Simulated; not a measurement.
# SnS: response to strain

SnS is deformed so: equal xy, yz and zx engineering shear strains of -1 %. What stress and forces result, by LAPW, PAW and all-electron datasets made for the crystal?

Computed with an electronic-structure code (DFT PBE, scalar-relativistic, unless a step's input says otherwise).

**1. The structure to begin with**

It takes space group Fm-3m (No. 225, cubic). Conventional cell: a = 5.800 Å, b = 5.800 Å, c = 5.800 Å, α = 90.00°, β = 90.00°, γ = 90.00°. Sn (site symmetry m-3m) is surrounded by 6 S at 2.90 Å. Around S (site symmetry m-3m) lie 6 Sn at 2.90 Å.

As a file:

```cif
data_structure
_symmetry_space_group_name_H-M 'Fm-3m'
_symmetry_Int_Tables_number 225
_cell_length_a 5.8000
_cell_length_b 5.8000
_cell_length_c 5.8000
_cell_angle_alpha 90.000
_cell_angle_beta 90.000
_cell_angle_gamma 90.000
_cell_volume 195.11
loop_
_atom_site_label
_atom_site_type_symbol
_atom_site_symmetry_multiplicity
_atom_site_Wyckoff_symbol
_atom_site_fract_x
_atom_site_fract_y
_atom_site_fract_z
_atom_site_occupancy
Sn1 Sn 4 b 0.50000 0.00000 0.00000 1
S1 S 4 a 0.00000 0.00000 0.00000 1
```

The file gives the conventional cell by its symmetry; the runs use the cell typed in the input.

Atoms are numbered in the order of the input: Sn1, S2.

**2. The deformed structure**

Space group Fm-3m before, R-3m after.

**3. All-electron LAPW**

Contents of input.yaml:

```yaml
crystal:
  lattice:
    - [-0.029, 2.8855, 2.8855]
    - [2.8855, -0.029, 2.8855]
    - [2.8855, 2.8855, -0.029]
  atoms:
    - { symbol: Sn, position: [0.5, 0.5, 0.5] }
    - { symbol: S, position: [0.0, 0.0, 0.0] }
kpoints:
  mp_grid: { grid: [9, 9, 9] }
  band_path:
    path:
      - [0.0, 0.0, 0.0]
      - [0.5, 0.5, 0.5]
      - [0.2525443832, 0.5, 0.7474556168]
      - [-0.2525443832, 0.2525443832, 0.5]
      - [0.0, 0.0, 0.5]
      - [0.0, 0.0, 0.0]
      - [-0.3762721916, 0.0, 0.3762721916]
      - [0.0, 0.3762721916, 0.6237278084]
      - [0.0, 0.5, 0.5]
    npoints: 5
scf:
  occupations: { method: fermi_dirac, width: 0.03 }
hamiltonian:
  xc: pbe
  pseudopotentials: { kind: all_electron, lapw: { basis_error: 0.0005 } }
output:
  forces: true
  stress: true
  eigenvalues: true
```

On the command line:

```console
$ dft run input.yaml --threads 1 --pin off --max-ram 3072MiB --backend cpu --events-out ev --progress --plain --runs-dir out
```

The program printed, shortened:

```text
LAPW: plane waves up to 7.173 Å⁻¹, error target 5.0e-4 eV per atom; small_component_spin mean_spin; S in spheres of 1.294 Å, 14 of its electrons in bands, Dirac shells []; Sn in spheres of 1.606 Å, 22 of its electrons in bands, Dirac shells []
[...]
Pseudopotentials: kind: all_electron
Pseudopotential: Sn, LAPW, valence charge 22, Koelling and Harmon's equation, gaussian nucleus
Pseudopotential: S, LAPW, valence charge 14, Koelling and Harmon's equation, gaussian nucleus
Functional definition: PBE
[...]
Crystal: 2 atoms, lattice volume = 48.774 Å³
Basis set: ecut = 196.03684331039435 eV, 313 PW (Γ), exchange–correlation at level 2
Bands: 22, of which v1, the nominal top of the filled ones, is band 18 counted from 1 (17 counted from 0)
Symmetry: 12 space group operations
Space group: R-3m (ITA 166), of the structure as read, at distance tolerance 3.7e-5 Å
k-points: 85 of 729
[...]
SCF iter   1: F=—  HF=-178953.263115 eV  |F-HF|=—  |Δ(HF+E_count)|=         —  Δρ=3.06e-2  dr2=9.89e-1  ethr=2.75e-3  ⟨swp⟩=2.0  Hψ=12275  notcnv=0
[...]
the basis was enlarged: its passes take 54.1 KiB over the memory plan, 1 of 1 planned eigensolver slots
[...]
SCF iter   7: F=-178952.928383 eV  HF=-178952.928383 eV  |F-HF|=2.73e-8  |Δ(HF+E_count)|=   1.41e-7  Δρ=4.79e-6  dr2=1.05e-8  ethr=3.29e-9  ⟨swp⟩=2.3  Hψ=5635  notcnv=0
[...]
NSCF: frozen V_eff on 41 k-points
SCF converged after 7 iterations
Free energy (F): -178952.928383 eV
[...]
E sigma→0 (E₀):  -178952.928382 eV
Entropy (-TS):   -0.000001 eV (-0.000 meV/atom)
Fermi energy:    10.898188 eV
[...]
--- Forces (eV/Å), atoms counted from 1 ---
  atom   1  Sn     0.00000000     0.00000000    -0.00000000
  atom   2  S     -0.00000000     0.00000000    -0.00000000
[...]
--- Stress (GPa, compression-positive) ---
        1.419941       0.194408       0.194408
        0.194408       1.419941       0.194408
        0.194408       0.194408       1.419941
  P = ⅓ Tr σ = 1.4199 GPa (14.199 kbar)
--- Band table (eV; the first three rows and the last of 85) ---
  k-point 0: bands = ["-195.1558", "-139.9363", "-139.9363", "-139.9337", "-118.9806", "-74.7694", "-74.7680", "-74.7680", "-11.0020", "-11.0018", "-11.0018", "-10.9926", "-10.9926", "-3.3608", "5.8330", "8.0184", "8.0184", "8.1346", "15.4690", "15.4852", "15.4852", "16.5178"]
[...]
```

Wall time 16 s (1 thread of Intel Xeon Platinum 8488C (Sapphire Rapids), shared host); peak memory 0.42 GiB.

This run gives: pressure 1.42 GPa; gap 0.29 eV, indirect from L to T–H2.

**4. PAW with frozen cores**

Contents of input.yaml:

```yaml
crystal:
  lattice:
    - [-0.029, 2.8855, 2.8855]
    - [2.8855, -0.029, 2.8855]
    - [2.8855, 2.8855, -0.029]
  atoms:
    - { symbol: Sn, position: [0.5, 0.5, 0.5] }
    - { symbol: S, position: [0.0, 0.0, 0.0] }
kpoints:
  mp_grid: { grid: [9, 9, 9] }
scf:
  occupations: { method: fermi_dirac, width: 0.03 }
hamiltonian:
  xc: pbe
  pseudopotentials: { kind: paw }
output:
  forces: true
  stress: true
  eigenvalues: true
  efg: { contact_densities: true }
  write_density: true
  write_potential: true
  elf: true
  volumetric_format: npy
```

On the command line:

```console
$ dft run input.yaml --threads 1 --pin off --max-ram 3072MiB --backend cpu --events-out ev --progress --plain --runs-dir out
```

The program printed:

```text
Sn: output.efg is read without spin–orbit coupling, which moves field gradients at and beside such atoms by some per cent and up to a factor of two; PAW files take it under magnetization.noncollinear and magnetization.spin_orbit
Engine: dft
Pseudopotentials: kind: paw
Pseudopotential: Sn, paw, valence charge 14, recommended cutoff 420 eV (normal)
Pseudopotential: S, paw, valence charge 6, recommended cutoff 420 eV (normal)
[... 1 set-up line as earlier in the session ...]
  parameter kappa = 0.804
  parameter beta = 0.06672455060314922
  exchange = pbe_x(kappa = kappa, mu = beta*pi^2/3)
  correlation = pbe_c(beta = beta)
Crystal: 2 atoms, lattice volume = 48.774 Å³
Basis set: ecut = 420 eV, 941 PW (Γ), exchange–correlation on 60×60×60 points (8 copies of the dense FFT grid, shifted against one another)
Bands: 14, of which v1, the nominal top of the filled ones, is band 10 counted from 1 (9 counted from 0)
[... 2 set-up lines as earlier in the session ...]
k-points: 85 of 729
Non-local potential: Sn, projectors of the file, l = 0: 2, l = 1: 2, l = 2: 2, l = 3: 2
Non-local potential: S, projectors of the file, l = 0: 2, l = 1: 2, l = 2: 2
PAW form: soft (Blöchl's): semilocal exchange-correlation on the pseudo side does not see the compensation charge
PAW one-centre angular grid: Sn, 590 points (default); XC on 64 Gauss nodes
PAW one-centre angular grid: S, 110 points (default); XC on 64 Gauss nodes
Initial density: superposition of atomic densities (neutral atoms: chi_scale 0, normalization atom), corrected by the library's trained network
Initial wavefunctions: pseudopotential atomic-orbital guess
Functional: x = pbe(κ = 0.804, μ = 0.2195149727645171), c = pbe(β = 0.06672455060314922)
SCF iter   1: F=—  HF=-6927.094088 eV  |F-HF|=—  |Δ(HF+E_count)|=         —  Δρ=6.60e-4  dr2=2.18e-4  ethr=1.77e-3  ⟨swp⟩=6.1  Hψ=7102  notcnv=0
preconditioner: auto → none  [insulator: Δε(μ)=0.641 eV  Ē_g=17.581 eV  σ=0.030 eV  W_gap=1.00  n_scr=14 (ndim 8)  ℏωp=23.8 eV  f_vac=0.000  D(μ)=0.00/eV (n_scr^D=0)  ε∞_Penn≈2.8]
SCF iter   2: F=—  HF=-6927.092793 eV  |F-HF|=—  |Δ(HF+E_count)|=   1.30e-3  Δρ=4.57e-4  dr2=1.00e-4  ethr=1.09e-6  ⟨swp⟩=2.9  Hψ=2922  notcnv=0
SCF iter   3: F=—  HF=-6927.092803 eV  |F-HF|=—  |Δ(HF+E_count)|=   1.04e-5  Δρ=1.69e-4  dr2=1.47e-5  ethr=5.00e-7  ⟨swp⟩=2.1  Hψ=1959  notcnv=0
SCF iter   4: F=—  HF=-6927.092822 eV  |F-HF|=—  |Δ(HF+E_count)|=   1.86e-5  Δρ=4.90e-5  dr2=1.17e-6  ethr=7.34e-8  ⟨swp⟩=2.1  Hψ=1603  notcnv=0
SCF iter   5: F=—  HF=-6927.092821 eV  |F-HF|=—  |Δ(HF+E_count)|=   6.29e-7  Δρ=1.42e-5  dr2=1.12e-7  ethr=5.85e-9  ⟨swp⟩=2.2  Hψ=1814  notcnv=0
SCF iter   6: F=-6927.092821 eV  HF=-6927.092821 eV  |F-HF|=6.93e-9  |Δ(HF+E_count)|=   7.02e-8  Δρ=3.29e-6  dr2=5.82e-9  ethr=5.00e-10  ⟨swp⟩=8.6  Hψ=7565  notcnv=0
SCF 1 converged in 6 iterations: F = -6927.092821 eV  dr2 = 5.82e-9
SCF converged after 6 iterations
Free energy (F): -6927.092821 eV
Harris-Foulkes:  -6927.092821 eV  (|F-HF|=6.93e-9)
Internal energy: -6927.092820 eV  (E = F + TS)
E sigma→0 (E₀):  -6927.092821 eV
Entropy (-TS):   -0.000001 eV (-0.000 meV/atom)
Fermi energy:    8.917764 eV
--- Per-component energies (eV) ---
  E_band       = -100.739301
  E_kinetic    = 291.181332
  E_local      = -1056.361603  (includes V_loc(G=0)·N_el)
  E_nonlocal   = -4.374625
  E_hartree    = 603.180939
  E_xc         = -480.606360
  E_vxc        = -184.185814  (∫ρ·V_xc dr)
  E_paw        = -4732.396249  (= ΣΔE_a)
  E_vpaw       = -353.356901  (= ΣTr[D̂ρ^β])
  E_aug_tail   = 0.000001  (compensation charges beyond the density's cutoff)
  E_ewald      = -1547.716256
  E_smearing   = -0.000001  (= −TS)
  E_closure    = -0.000000  (closes the sum)
  Σ components = -6927.092821   (vs F -6927.092821, Δ=0.00e0)
--- Forces (eV/Å), atoms counted from 1 ---
  atom   1  Sn     0.00000000     0.00000000     0.00000000
  atom   2  S      0.00000000     0.00000000    -0.00000000
  max |Σ_I F_I| component: 3.41e-29 eV/Å
--- Stress (GPa, compression-positive) ---
        1.418478       0.194577       0.194577
        0.194577       1.418478       0.194577
        0.194577       0.194577       1.418478
  P = ⅓ Tr σ = 1.4185 GPa (14.185 kbar)
--- PAW observables at the nuclei: V_zz in 10²¹ V/m², potentials from the cell's mean, atoms counted from 1 ---
  atom   1  Sn V_zz =    +0.069138   η = 0.0000   by run symmetry: allowed
            electrostatic potential = -8171.302890 V   contact ρ = 1236494.357753 e/Å³
  atom   2  S  V_zz =    -0.279939   η = 0.0000   by run symmetry: allowed
            electrostatic potential = -1635.200477 V   contact ρ = 19771.800757 e/Å³
--- Band table (eV; the first three rows and the last of 85) ---
  k-point 0: bands = ["-12.9784", "-12.9781", "-12.9781", "-12.9689", "-12.9689", "-5.3414", "3.8522", "6.0381", "6.0381", "6.1544", "13.4883", "13.5047", "13.5047", "14.5375"]
  k-point 1: bands = ["-12.9779", "-12.9775", "-12.9767", "-12.9693", "-12.9686", "-5.2422", "3.2440", "6.0558", "6.1525", "6.5683", "12.5733", "12.7626", "12.7740", "14.7639"]
  k-point 2: bands = ["-12.9784", "-12.9777", "-12.9751", "-12.9672", "-12.9656", "-4.9651", "2.1522", "6.1113", "6.1943", "7.3956", "11.2777", "11.6219", "11.6572", "14.9927"]
  k-point 84: bands = ["-12.9831", "-12.9790", "-12.9744", "-12.9581", "-12.9566", "-4.1630", "0.5997", "5.4909", "6.0867", "8.2013", "9.2699", "10.3227", "11.3854", "16.6498"]
```

It took 5.7 s on 1 thread of Intel Xeon Platinum 8488C (Sapphire Rapids), shared host; peak memory 0.45 GiB.

Result: pressure 1.42 GPa; gap on the k mesh 0.64 eV (an odd mesh misses the zone boundary); Vzz Sn1 0.07 (η = 0.00), S2 -0.28 (η = 0.00) (10²¹ V/m²).

The fields are shown in the conventional cell of this run's space group, carried over from its grid by interpolation.

Density in a lattice plane of the grid's cell (edges 4.12 and 9.95 Å, at 0.000 of the third edge), which holds Sn and S.

Values in e/Å³, 12 rows by 6 columns:
```
 0.80  0.43  0.14  0.11  0.14  0.43
 0.07  0.08  0.14  0.24  0.14  0.08
 0.02  0.04  0.14  0.24  0.14  0.04
 0.06  0.07  0.17  0.29  0.17  0.07
 1.18  0.40  0.14  0.13  0.14  0.40
15.00  2.40  0.15  0.06  0.15  2.40
 1.18  0.40  0.14  0.13  0.14  0.40
 0.06  0.07  0.17  0.29  0.17  0.07
 0.02  0.04  0.14  0.24  0.14  0.04
 0.07  0.08  0.14  0.24  0.14  0.08
 0.80  0.43  0.14  0.11  0.14  0.43
-0.02  1.00  0.18  0.06  0.18  1.00
```
Columns run along the first of these edges and rows up along the second, over one cell in 6 and 12 even steps from the bottom left corner. Atoms in the plane (fractional): Sn at (0.00, 0.50), S at (0.00, 0.00).

ELF in the same plane.

Ten even steps from '0' (0.01) to '9' (0.84):
```
7995111599
9963232369
4322333223
0002333200
0002343200
0013676310
2214787412
4333464333
1243111342
0033101330
1243111342
4333464333
2214787412
0013676310
0002343200
0002333200
4322333223
9963232369
7995111599
0597202795
```
Columns run along the first of these edges and rows up along the second, over one cell in 10 and 20 even steps from the bottom left corner. Atoms in the plane (fractional): Sn at (0.00, 0.50), S at (0.00, 0.00).

Both are smooth fields of the valence electrons: close to the nuclei they are not physical.

Outside the cores ELF peaks at 0.86 in the shell around S, 0.8 Å from S.

**5. Datasets made for this crystal**

Changes to input.yaml since step 4:

```diff
@@ -14,3 +14,3 @@
   xc: pbe
-  pseudopotentials: { kind: paw }
+  pseudopotentials: { kind: all_electron, datasets: crystal }
 output:
@@ -20,5 +20 @@
   efg: { contact_densities: true }
-  write_density: true
-  write_potential: true
-  elf: true
-  volumetric_format: npy
```

On the command line:

```console
$ dft run input.yaml --threads 1 --pin off --max-ram 3072MiB --backend cpu --events-out ev --progress --plain --runs-dir out
```

The program printed, shortened:

```text
[...]
Sn: output.efg is read without spin–orbit coupling, which moves field gradients at and beside such atoms by some per cent and up to a factor of two; PAW files take it under magnetization.noncollinear and magnetization.spin_orbit
[...]
[... 1 set-up line as earlier in the session ...]
Pseudopotential: Sn, paw, valence charge 14, recommended cutoff 260 eV (normal), Koelling and Harmon's equation, gaussian nucleus
Pseudopotential: S, paw, valence charge 6, recommended cutoff 260 eV (normal), Koelling and Harmon's equation, gaussian nucleus
[... 1 set-up line as earlier in the session ...]
[...]
Crystal: 2 atoms, lattice volume = 48.774 Å³
Basis set: ecut = 260 eV, 459 PW (Γ), exchange–correlation on 48×48×48 points (8 copies of the dense FFT grid, shifted against one another)
Bands: 14, of which v1, the nominal top of the filled ones, is band 10 counted from 1 (9 counted from 0)
[... 1 set-up line as earlier in the session ...]
[...]
--- Forces (eV/Å), atoms counted from 1 ---
  atom   1  Sn     0.00000000     0.00000000     0.00000000
  atom   2  S      0.00000000     0.00000000    -0.00000000
[...]
--- Stress (GPa, compression-positive) ---
        1.420194       0.194407       0.194407
        0.194407       1.420194       0.194407
        0.194407       0.194407       1.420194
  P = ⅓ Tr σ = 1.4202 GPa (14.202 kbar)
--- PAW observables at the nuclei: V_zz in 10²¹ V/m², potentials from the cell's mean, atoms counted from 1 ---
  atom   1  Sn V_zz =    +0.078674   η = 0.0000   by run symmetry: allowed
            electrostatic potential = -8171.247041 V   contact ρ = 1236406.416759 e/Å³
  atom   2  S  V_zz =    -0.279765   η = 0.0000   by run symmetry: allowed
            electrostatic potential = -1635.116741 V   contact ρ = 19789.903439 e/Å³
--- Band table (eV; the first three rows and the last of 85) ---
  k-point 0: bands = ["-11.0019", "-11.0018", "-11.0018", "-10.9926", "-10.9926", "-3.3607", "5.8331", "8.0184", "8.0184", "8.1346", "15.4690", "15.4853"]
[...]
```

It took 9.2 s on 1 thread of Intel Xeon Platinum 8488C (Sapphire Rapids), shared host; peak memory 0.49 GiB.

Read from it: pressure 1.42 GPa; gap on the k mesh 0.64 eV (an odd mesh misses the zone boundary); Vzz Sn1 0.08 (η = 0.00), S2 -0.28 (η = 0.00) (10²¹ V/m²).

**6. Side by side**

Stress (GPa, compression positive):

```
          method    xx    yy    zz    yz    xz    xy
            LAPW  1.42  1.42  1.42  0.19  0.19  0.19
             PAW  1.42  1.42  1.42  0.19  0.19  0.19
crystal datasets  1.42  1.42  1.42  0.19  0.19  0.19
```

| method | pressure (GPa) | gap on the k mesh (eV) | Vzz Sn1 (10²¹ V/m²) | Vzz S2 (10²¹ V/m²) | SCF cycles, all passes |
| --- | --- | --- | --- | --- | --- |
| LAPW | 1.42 | 0.64 | – | – | 7 |
| PAW | 1.42 | 0.64 | 0.07 | -0.28 | 6 |
| crystal datasets | 1.42 | 0.64 | 0.08 | -0.28 | 7 |

**7. Summary of results**

| quantity | value |
| --- | --- |
| pressure | LAPW 1.42, PAW 1.42, crystal datasets 1.42 GPa |
| largest shear or deviatoric stress (LAPW) | 0.19 GPa |

In words: The largest part of the stress beyond the pressure is 0.19 GPa in size; the atoms are carried along and not relaxed. No run of the undeformed cell stands beside it, so the pressure holds what the given cell had before the change. PAW: stress within 0.01 GPa of LAPW. Crystal datasets: stress within 0.01 GPa of LAPW.
